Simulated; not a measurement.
# C₂H₈AlFSe: single points with varied inputs

Aim: run C₂H₈AlFSe under a spread of inputs, and see what each costs and gives.

Method: the settings change from run to run; program: unnamed code, Gaussian basis.

### 1 The relaxed structure

An earlier PBE0-D4 in a triple-zeta def2 set relaxation fixed the geometry.

SMILES `[CH3][Al-]([CH3])([F])[SeH2+]`, 13 atoms, charge 0, spin multiplicity 1.

Atoms are counted from 1 here; the program's logs count them from 0.

Bond lengths: C1–Al2 1.956 Å, C1–H6 1.095 Å, C1–H7 1.094 Å, C1–H8 1.096 Å, Al2–C3 1.956 Å, Al2–F4 1.677 Å, Al2–Se5 2.734 Å, C3–H9 1.094 Å, C3–H10 1.096 Å, C3–H11 1.095 Å, Se5–H12 1.468 Å, Se5–H13 1.468 Å. Angles: Al2–C1–H6 112.1°, Al2–C1–H7 112.6°, Al2–C1–H8 110.5°, H6–C1–H7 107.9°, H6–C1–H8 106.7°, H7–C1–H8 106.7°, C1–Al2–C3 123.2°, C1–Al2–F4 116.0°, C1–Al2–Se5 99.1°, C3–Al2–F4 116.0°, C3–Al2–Se5 99.1°, F4–Al2–Se5 93.3°, Al2–C3–H9 112.6°, Al2–C3–H10 110.6°, Al2–C3–H11 112.1°, H9–C3–H10 106.7°, H9–C3–H11 107.9°, H10–C3–H11 106.7° and more.

Geometry (Å):

```mol
C2H8AlFSe
  3D, bonds by distance, orders not assigned

 13 12  0  0  0  0  0  0  0  0999 V2000
   -1.8999    0.3555    0.1477 C   0  0
   -0.1213   -0.1518   -0.4887 Al  0  0
    0.8156   -1.7590    0.1155 C   0  0
    0.3095    0.4248   -2.0033 F   0  0
    1.3627    1.7333    0.8233 Se  0  0
   -1.9894    0.2683    1.2352 H   0  0
   -2.1694    1.3787   -0.1305 H   0  0
   -2.6643   -0.2999   -0.2843 H   0  0
    1.8680   -1.7686   -0.1834 H   0  0
    0.3576   -2.6562   -0.3152 H   0  0
    0.7741   -1.8763    1.2032 H   0  0
    2.5162    1.5117   -0.0581 H   0  0
    0.8609    2.8047   -0.0465 H   0  0
  1  2  8  0
  2  3  8  0
  2  4  8  0
  2  5  8  0
  1  6  8  0
  1  7  8  0
  1  8  8  0
  3  9  8  0
  3 10  8  0
  3 11  8  0
  5 12  8  0
  5 13  8  0
M  END
```

### 2 LC-wPBE/cc-pVTZ-DK

Set apart from the defaults: multiplicity 3, restricted open-shell orbitals, coordinates scaled by 1.25, finite nuclei, the search for lower states set to light.

Input file in.yaml:

```yaml
crystal:
  periodic: [false, false, false]
  atoms:
    - {symbol: C, position_ang: [-2.374906, 0.444372, 0.184574]}
    - {symbol: Al, position_ang: [-0.151610, -0.189776, -0.610850]}
    - {symbol: C, position_ang: [1.019532, -2.198709, 0.144384]}
    - {symbol: F, position_ang: [0.386928, 0.530989, -2.504159]}
    - {symbol: Se, position_ang: [1.703434, 2.166593, 1.029081]}
    - {symbol: H, position_ang: [-2.486693, 0.335383, 1.544055]}
    - {symbol: H, position_ang: [-2.711801, 1.723375, -0.163126]}
    - {symbol: H, position_ang: [-3.330321, -0.374870, -0.355416]}
    - {symbol: H, position_ang: [2.335023, -2.210804, -0.229200]}
    - {symbol: H, position_ang: [0.446996, -3.320238, -0.394042]}
    - {symbol: H, position_ang: [0.967602, -2.345343, 1.503942]}
    - {symbol: H, position_ang: [3.145257, 1.889649, -0.072587]}
    - {symbol: H, position_ang: [1.076186, 3.505879, -0.058156]}
basis:
  gaussian: {orbitals: cc-pVTZ-DK, nuclear_model: gaussian}
magnetization: {spin_polarized: false, initial_magnetization: 2}
hamiltonian: {xc: {name: LC-wPBE}}
scf: {lower_state_search: light}
output: {forces: true}
```

On the command line:

```
> dft run in.yaml --threads 4 --pin off --events-out ev --progress --plain --max-ram 11315MiB
```

Standard output:

```text
Functional definition: LC-wPBE
  name "LC-wPBE"
  cite "Vydrov & Scuseria, J. Chem. Phys. 125, 234109 (2006) doi:10.1063/1.2409292"
  cite "Heyd & Scuseria, J. Chem. Phys. 120, 7274 (2004) doi:10.1063/1.1668634"
  cite "Ernzerhof & Perdew, J. Chem. Phys. 109, 3313 (1998) doi:10.1063/1.476928"
  cite "Perdew, Burke & Ernzerhof, Phys. Rev. Lett. 77, 3865 (1996) doi:10.1103/PhysRevLett.77.3865"
  parent pbe
  parameter omega = 0.4/bohr
  exchange = pbe_x_sr(omega) + exact_x_lr(omega)
  correlation = pbe_c
1602 factors; their error is unknown
521 factors; integrals over basis functions are off by at most 3.3e-5 eV
mean field evaluation 1: about -77621.7663 eV, gradient 5.8e1 eV
mean field evaluation 2: about -77491.4509 eV, gradient 1.8e2 eV
mean field evaluation 4: about -77627.1544 eV, gradient 2.7e1 eV
mean field evaluation 8: about -77631.4856 eV, gradient 9.1e0 eV
mean field evaluation 16: about -77632.0922 eV, gradient 1.9e-1 eV
mean field evaluation 32: about -77632.0514 eV, gradient 9.2e-5 eV
mean field evaluation 64: about -77583.8748 eV, gradient 5.8e1 eV
mean field evaluation 96: about -77631.9456 eV, gradient 5.2e-2 eV
mean field -77632.05140447 eV, -2852.9252682199 hartree, gradient 2.6e-5 eV, S^2 2.000000; 4 other end points of the search recorded, 0 dependent functions left out
the calculation of the forces begins
reference -77632.05140448 eV, -2852.9252682203 hartree; 39, 37 occupied and 240, 242 virtual orbitals, 1602 factors
Total energy: -77632.05140448 eV, -2852.9252682203 hartree
Relativity: scalar
Atom 0 at    -2.374906     0.444372     0.184574 Å, force    -5.644812     1.182576     1.847992 eV/Å
Atom 1 at    -0.151610    -0.189776    -0.610850 Å, force     1.125777     1.488309    -2.867682 eV/Å
Atom 2 at     1.019532    -2.198709     0.144384 Å, force     2.556045    -5.200774     1.752780 eV/Å
Atom 3 at     0.386928     0.530989    -2.504159 Å, force    -0.935208    -1.247411     3.027982 eV/Å
Atom 4 at     1.703434     2.166593     1.029081 Å, force     1.751998     2.283764    -4.563070 eV/Å
Atom 5 at    -2.486693     0.335383     1.544055 Å, force     0.681777     0.299292    -4.640435 eV/Å
Atom 6 at    -2.711801     1.723375    -0.163126 Å, force     1.495254    -4.281118     1.025670 eV/Å
Atom 7 at    -3.330321    -0.374870    -0.355416 Å, force     3.428947     2.620119     1.686016 eV/Å
Atom 8 at     2.335023    -2.210804    -0.229200 Å, force    -4.495469     0.397659     1.117090 eV/Å
Atom 9 at     0.446996    -3.320238    -0.394042 Å, force     1.740122     3.949267     1.685952 eV/Å
Atom 10 at     0.967602    -2.345343     1.503942 Å, force     0.033491     0.774170    -4.635389 eV/Å
Atom 11 at     3.145257     1.889649    -0.072587 Å, force    -3.120533     0.626058     2.297339 eV/Å
Atom 12 at     1.076186     3.505879    -0.058156 Å, force     1.382608    -2.891911     2.265756 eV/Å
Dipole moment:    -0.145839    -0.200075     0.795494 e Å
```

Wall time 41 s (4 threads of Arm Neoverse V1, shared host); peak memory 1.3 GiB.

Largest force 6.056 eV/Å, dipole 4.00 D.

### 3 B2PLYP/pcseg-2

Options: a grid of angular degree 23.

Input file in.yaml:

```yaml
crystal:
  periodic: [false, false, false]
  atoms:
    - {symbol: C, position_ang: [-1.899925, 0.355498, 0.147659]}
    - {symbol: Al, position_ang: [-0.121288, -0.151821, -0.488680]}
    - {symbol: C, position_ang: [0.815626, -1.758967, 0.115507]}
    - {symbol: F, position_ang: [0.309542, 0.424791, -2.003327]}
    - {symbol: Se, position_ang: [1.362747, 1.733274, 0.823265]}
    - {symbol: H, position_ang: [-1.989354, 0.268306, 1.235244]}
    - {symbol: H, position_ang: [-2.169441, 1.378700, -0.130501]}
    - {symbol: H, position_ang: [-2.664256, -0.299896, -0.284333]}
    - {symbol: H, position_ang: [1.868018, -1.768643, -0.183360]}
    - {symbol: H, position_ang: [0.357597, -2.656190, -0.315234]}
    - {symbol: H, position_ang: [0.774081, -1.876274, 1.203154]}
    - {symbol: H, position_ang: [2.516206, 1.511719, -0.058070]}
    - {symbol: H, position_ang: [0.860949, 2.804703, -0.046525]}
basis:
  gaussian: {orbitals: pcseg-2, final_grid: {core_spheres: 8, valence_spheres: 7, degree: 23}}
hamiltonian: {xc: {name: B2PLYP}}
output: {forces: true}
```

Same command.

Standard output:

```text
Functional definition: B2PLYP
  name "B2PLYP"
  cite "Grimme, J. Chem. Phys. 124, 034108 (2006) doi:10.1063/1.2148954"
  cite "Becke, Phys. Rev. A 38, 3098 (1988) doi:10.1103/PhysRevA.38.3098"
  cite "Lee, Yang & Parr, Phys. Rev. B 37, 785 (1988) doi:10.1103/PhysRevB.37.785"
  parameter a = 0.53
  parameter c = 0.27
  exchange = (1 - a)*b88_x + a*exact_x
  correlation = (1 - c)*lyp_c + c*(mp2_os + mp2_ss)
1665 factors; integrals over basis functions are off by at most 1.1e-3 eV
mean field evaluation 1: about -76838.3854 eV, gradient 6.9e1 eV
mean field evaluation 2: about -76838.5113 eV, gradient 6.9e1 eV
mean field evaluation 4: about -76848.3155 eV, gradient 6.5e0 eV
mean field evaluation 8: about -76848.3822 eV, gradient 2.6e-1 eV
mean field evaluation 16: about -76848.3824 eV, gradient 8.5e-5 eV
mean field -76848.38239210 eV, -2824.1259632053 hartree, gradient 6.7e-6 eV, S^2 0.000000; 0 other end points of the search recorded, 0 dependent functions left out
17 core orbitals not correlated: weight in the atoms' cores, before any rotation towards them, 1.000 or more for the frozen orbitals, at most 0.000 for the correlated occupied ones
reference -76848.38259566 eV, -2824.1259706859 hartree; 21, 21 occupied and 241, 241 virtual orbitals, 1665 factors
second order -30.18615757 eV of doubles, -0.00000000 eV of singles
the calculation of the forces begins
Total energy: -76856.53285820 eV, -2824.4254873099 hartree
Atom 0 at    -1.899925     0.355498     0.147659 Å, force    -0.127571     0.008546     0.023382 eV/Å
Atom 1 at    -0.121288    -0.151821    -0.488680 Å, force    -0.033790    -0.042730    -0.022784 eV/Å
Atom 2 at     0.815626    -1.758967     0.115507 Å, force     0.039734    -0.122156     0.021369 eV/Å
Atom 3 at     0.309542     0.424791    -2.003327 Å, force    -0.003992    -0.004759    -0.027621 eV/Å
Atom 4 at     1.362747     1.733274     0.823265 Å, force     0.107949     0.139376    -0.083261 eV/Å
Atom 5 at    -1.989354     0.268306     1.235244 Å, force    -0.002695     0.015307    -0.110903 eV/Å
Atom 6 at    -2.169441     1.378700    -0.130501 Å, force     0.017483    -0.105289     0.035678 eV/Å
Atom 7 at    -2.664256    -0.299896    -0.284333 Å, force     0.062726     0.077112     0.051015 eV/Å
Atom 8 at     1.868018    -1.768643    -0.183360 Å, force    -0.105574    -0.009174     0.037846 eV/Å
Atom 9 at     0.357597    -2.656190    -0.315234 Å, force     0.060690     0.079079     0.050326 eV/Å
Atom 10 at     0.774081    -1.876274     1.203154 Å, force     0.013254     0.001865    -0.111124 eV/Å
Atom 11 at     2.516206     1.511719    -0.058070 Å, force    -0.059373     0.016482     0.068247 eV/Å
Atom 12 at     0.860949     2.804703    -0.046525 Å, force     0.031158    -0.053659     0.067830 eV/Å
Dipole moment:     0.301321     0.378856     0.435843 e Å
```

It took 17 s on 4 threads of Arm Neoverse V1, shared host; peak memory 0.94 GiB.

Largest force 0.195 eV/Å, dipole 3.13 D.

### 4 B97M-V/aug-pcseg-2

This run has charge +1, multiplicity 2, atoms shaken by 0.08 Å, a grid of angular degree 47.

Input file in.yaml:

```yaml
crystal:
  periodic: [false, false, false]
  atoms:
    - {symbol: C, position_ang: [-2.039477, 0.406369, 0.108702]}
    - {symbol: Al, position_ang: [-0.098267, -0.137958, -0.478994]}
    - {symbol: C, position_ang: [0.943163, -1.775592, 0.003300]}
    - {symbol: F, position_ang: [0.364077, 0.541097, -1.927347]}
    - {symbol: Se, position_ang: [1.215792, 1.637976, 0.945568]}
    - {symbol: H, position_ang: [-1.906650, 0.288071, 1.174713]}
    - {symbol: H, position_ang: [-2.167041, 1.331646, -0.287034]}
    - {symbol: H, position_ang: [-2.553940, -0.327273, -0.208294]}
    - {symbol: H, position_ang: [1.992761, -1.889651, -0.234213]}
    - {symbol: H, position_ang: [0.197671, -2.699771, -0.281462]}
    - {symbol: H, position_ang: [0.822216, -1.839712, 1.135588]}
    - {symbol: H, position_ang: [2.432206, 1.676372, -0.096778]}
    - {symbol: H, position_ang: [0.916211, 2.713681, -0.099583]}
basis:
  gaussian: {orbitals: aug-pcseg-2, final_grid: {core_spheres: 20, valence_spheres: 16, degree: 47}}
total_charge: 1
magnetization: {spin_polarized: true, initial_magnetization: 1}
hamiltonian: {xc: {name: B97M-V}}
```

Same command.

Standard output:

```text
Functional definition: B97M-V
  name "B97M-V"
  cite "Mardirossian & Head-Gordon, J. Chem. Phys. 142, 074111 (2015) doi:10.1063/1.4907719"
  cite "Becke, J. Chem. Phys. 107, 8554 (1997) doi:10.1063/1.475007"
  cite "Vydrov & Van Voorhis, J. Chem. Phys. 133, 244103 (2010) doi:10.1063/1.3521275"
  # Of w^i u^j: cxij and so on, Table III.
  parameter cx00 = 1.000
  parameter cx01 = 1.308
  parameter cx02 = 1.901
  parameter cx10 = 0.416
  parameter cx11 = 3.070
  parameter css00 = 1.000
  parameter css02 = -1.855
  parameter css10 = -5.668
  parameter css32 = -20.497
  parameter css42 = -20.364
  parameter cos00 = 1.000
  parameter cos01 = 1.573
  parameter cos03 = -6.298
  parameter cos10 = 2.535
  parameter cos32 = -6.427
  parameter b = 6.0
  parameter c = 0.01
  gx(w, u) = cx00 + cx01*u + cx02*u^2 + (cx10 + cx11*u)*w
  gss(w, u) = css00 + css02*u^2 + css10*w + (css32*w^3 + css42*w^4)*u^2
  gos(w, u) = cos00 + cos01*u + cos03*u^3 + cos10*w + cos32*w^3*u^2
  exchange = spin_sum(e_x_unif_s*gx(b97_w, b97_u_x))
  correlation = spin_sum(e_c_pw_mod_same_spin*gss(b97_w, b97_u_same))
      + integral(e_c_pw_mod_opposite_spin*gos(b97_w_opposite, b97_u_opposite)) + vv10(b, c)
1846 factors; their error is unknown
mean field evaluation 1: about -76818.0597 eV, gradient 8.1e1 eV
mean field evaluation 2: about -76535.2890 eV, gradient 2.2e2 eV
mean field evaluation 4: about -76835.5752 eV, gradient 5.4e1 eV
mean field evaluation 8: about -76848.9375 eV, gradient 2.4e0 eV
mean field evaluation 16: about -76848.9141 eV, gradient 2.6e-2 eV
mean field evaluation 32: about -76848.8064 eV, gradient 3.7e0 eV
mean field -76848.91412686 eV, -2824.1455040973 hartree, gradient 5.2e-5 eV, S^2 0.756718; 4 other end points of the search recorded, 0 dependent functions left out
reference -76848.91422395 eV, -2824.1455076650 hartree; 38, 37 occupied and 393, 394 virtual orbitals, 1846 factors
Total energy: -76848.91422395 eV, -2824.1455076650 hartree
```

Wall time 69 s (4 threads of Arm Neoverse V1, shared host); peak memory 1.4 GiB.

⟨S²⟩ 0.757.

### 5 CAM-B3LYP/ANO-RCC-VTZP

Options: coordinates scaled by 1.12, D4 dispersion.

Input file in.yaml:

```yaml
crystal:
  periodic: [false, false, false]
  atoms:
    - {symbol: C, position_ang: [-2.127916, 0.398157, 0.165379]}
    - {symbol: Al, position_ang: [-0.135843, -0.170040, -0.547322]}
    - {symbol: C, position_ang: [0.913501, -1.970043, 0.129368]}
    - {symbol: F, position_ang: [0.346688, 0.475766, -2.243726]}
    - {symbol: Se, position_ang: [1.526276, 1.941267, 0.922057]}
    - {symbol: H, position_ang: [-2.228077, 0.300503, 1.383473]}
    - {symbol: H, position_ang: [-2.429774, 1.544144, -0.146161]}
    - {symbol: H, position_ang: [-2.983967, -0.335884, -0.318453]}
    - {symbol: H, position_ang: [2.092181, -1.980881, -0.205363]}
    - {symbol: H, position_ang: [0.400508, -2.974933, -0.353062]}
    - {symbol: H, position_ang: [0.866971, -2.101427, 1.347532]}
    - {symbol: H, position_ang: [2.818150, 1.693125, -0.065038]}
    - {symbol: H, position_ang: [0.964263, 3.141268, -0.052108]}
basis:
  gaussian: {orbitals: ANO-RCC-VTZP}
hamiltonian: {xc: {name: CAM-B3LYP}, dispersion: d4}
```

Launched as before.

Standard output:

```text
Functional definition: CAM-B3LYP
  name "CAM-B3LYP"
  cite "Yanai, Tew & Handy, Chem. Phys. Lett. 393, 51 (2004) doi:10.1016/j.cplett.2004.06.011"
  cite "Iikura, Tsuneda, Yanai & Hirao, J. Chem. Phys. 115, 3540 (2001) doi:10.1063/1.1383587"
  cite "Becke, Phys. Rev. A 38, 3098 (1988) doi:10.1103/PhysRevA.38.3098"
  cite "Lee, Yang & Parr, Phys. Rev. B 37, 785 (1988) doi:10.1103/PhysRevB.37.785"
  cite "Vosko, Wilk & Nusair, Can. J. Phys. 58, 1200 (1980) doi:10.1139/p80-159"
  parameter alpha = 0.19
  parameter beta = 0.46
  parameter omega = 0.33/bohr
  parameter ac = 0.81
  # Exact exchange under (alpha + beta erf(omega r))/r, Becke's under what is left of 1/r.
  exchange = (1 - alpha - beta)*b88_x + beta*b88_x_sr(omega) + alpha*exact_x + beta*exact_x_lr(omega)
  correlation = (1 - ac)*vwn5_c + ac*lyp_c
1951 factors; their error is unknown
581 factors; integrals over basis functions are off by at most 2.1e-5 eV
mean field evaluation 1: about -77650.2671 eV, gradient 6.4e1 eV
mean field evaluation 2: about -77646.6256 eV, gradient 8.2e1 eV
mean field evaluation 4: about -77659.0021 eV, gradient 2.8e0 eV
mean field evaluation 8: about -77659.0214 eV, gradient 9.3e-2 eV
mean field evaluation 16: about -77659.1565 eV, gradient 6.8e-5 eV
mean field -77659.15645420 eV, -2853.9213604250 hartree, gradient 2.0e-5 eV, S^2 0.000000; 0 other end points of the search recorded, 0 dependent functions left out
reference -77659.15665275 eV, -2853.9213677217 hartree; 38, 38 occupied and 241, 241 virtual orbitals, 1951 factors
Total energy: -77659.37347801 eV, -2853.9293359028 hartree
Relativity: scalar
```

It took 13 s on 4 threads of Arm Neoverse V1, shared host; peak memory 1.2 GiB.

### 6 rPW86-PBE/STO-3G

Options: charge +1, multiplicity 2, restricted open-shell orbitals, atoms shaken by 0.15 Å, density fitting with cc-pVTZ-jkfit.

Input file in.yaml:

```yaml
crystal:
  periodic: [false, false, false]
  atoms:
    - {symbol: C, position_ang: [-1.713985, 0.192951, 0.131566]}
    - {symbol: Al, position_ang: [-0.198641, -0.016085, -0.584056]}
    - {symbol: C, position_ang: [0.700399, -1.970158, -0.125936]}
    - {symbol: F, position_ang: [0.483502, 0.537349, -1.819383]}
    - {symbol: Se, position_ang: [1.649797, 1.779004, 0.717251]}
    - {symbol: H, position_ang: [-1.925344, 0.106961, 1.182568]}
    - {symbol: H, position_ang: [-2.247488, 1.199955, -0.220016]}
    - {symbol: H, position_ang: [-2.603464, -0.234181, -0.152321]}
    - {symbol: H, position_ang: [1.729328, -1.652267, -0.119460]}
    - {symbol: H, position_ang: [0.381879, -2.442144, -0.160724]}
    - {symbol: H, position_ang: [0.456469, -1.856002, 1.114400]}
    - {symbol: H, position_ang: [2.705284, 1.363681, -0.153314]}
    - {symbol: H, position_ang: [0.775185, 2.596743, 0.147807]}
basis:
  gaussian: {orbitals: STO-3G, fitting: {mean_field: cc-pVTZ-jkfit}}
total_charge: 1
magnetization: {spin_polarized: false, initial_magnetization: 1}
hamiltonian: {xc: {name: rPW86-PBE}}
output: {forces: true}
```

Same command.

Standard output:

```text
Functional definition: rPW86-PBE
  name "rPW86-PBE"
  cite "Murray, Lee & Langreth, J. Chem. Theory Comput. 5, 2754 (2009) doi:10.1021/ct900365q"
  cite "Perdew, Burke & Ernzerhof, Phys. Rev. Lett. 77, 3865 (1996) doi:10.1103/PhysRevLett.77.3865"
  parent pbe
  exchange = rpw86_x
  correlation = pbe_c
805 factors; integrals over basis functions are off by at most 1.8e-2 eV
mean field evaluation 1: about -75997.1852 eV, gradient 4.2e1 eV
mean field evaluation 2: about -75997.1901 eV, gradient 4.2e1 eV
mean field evaluation 4: about -76001.2131 eV, gradient 3.6e1 eV
mean field evaluation 8: about -76007.1550 eV, gradient 4.7e0 eV
mean field evaluation 16: about -76007.0545 eV, gradient 4.7e0 eV
mean field evaluation 32: about -76006.3493 eV, gradient 1.1e1 eV
mean field evaluation 64: about -75921.9691 eV, gradient 5.4e1 eV
mean field -76007.33135796 eV, -2793.2179077855 hartree, gradient 2.2e-5 eV, S^2 0.750000; 6 other end points of the search recorded, 0 dependent functions left out
the calculation of the forces begins
reference -76007.33144001 eV, -2793.2179108007 hartree; 38, 37 occupied and 12, 13 virtual orbitals, 805 factors
Total energy: -76007.33144001 eV, -2793.2179108007 hartree
Atom 0 at    -1.713985     0.192951     0.131566 Å, force    -6.372940     4.934149     1.842637 eV/Å
Atom 1 at    -0.198641    -0.016085    -0.584056 Å, force     3.291034    -4.061400     3.663049 eV/Å
Atom 2 at     0.700399    -1.970158    -0.125936 Å, force    62.523894    99.435579    15.496299 eV/Å
Atom 3 at     0.483502     0.537349    -1.819383 Å, force     2.836511     2.135722    -5.749212 eV/Å
Atom 4 at     1.649797     1.779004     0.717251 Å, force     1.050759    -4.548920     4.823765 eV/Å
Atom 5 at    -1.925344     0.106961     1.182568 Å, force     0.990510     0.416998     1.531416 eV/Å
Atom 6 at    -2.247488     1.199955    -0.220016 Å, force     2.282398    -0.645116     1.123647 eV/Å
Atom 7 at    -2.603464    -0.234181    -0.152321 Å, force    -2.421550    -3.721642    -2.017247 eV/Å
Atom 8 at     1.729328    -1.652267    -0.119460 Å, force     0.818148    -1.057774    -1.348741 eV/Å
Atom 9 at     0.381879    -2.442144    -0.160724 Å, force   -64.073576   -97.501408   -10.938330 eV/Å
Atom 10 at     0.456469    -1.856002     1.114400 Å, force     0.603022     0.348788    -3.287259 eV/Å
Atom 11 at     2.705284     1.363681    -0.153314 Å, force     0.720571     0.636780    -1.815268 eV/Å
Atom 12 at     0.775185     2.596743     0.147807 Å, force    -2.248781     3.628243    -3.324756 eV/Å
Dipole moment:    -0.270887    -0.172016    -0.346317 e Å
```

It took 6 s on 4 threads of Arm Neoverse V1, shared host; peak memory 0.28 GiB.

Largest force 118.477 eV/Å.

(Continued in part 2 of 2.)
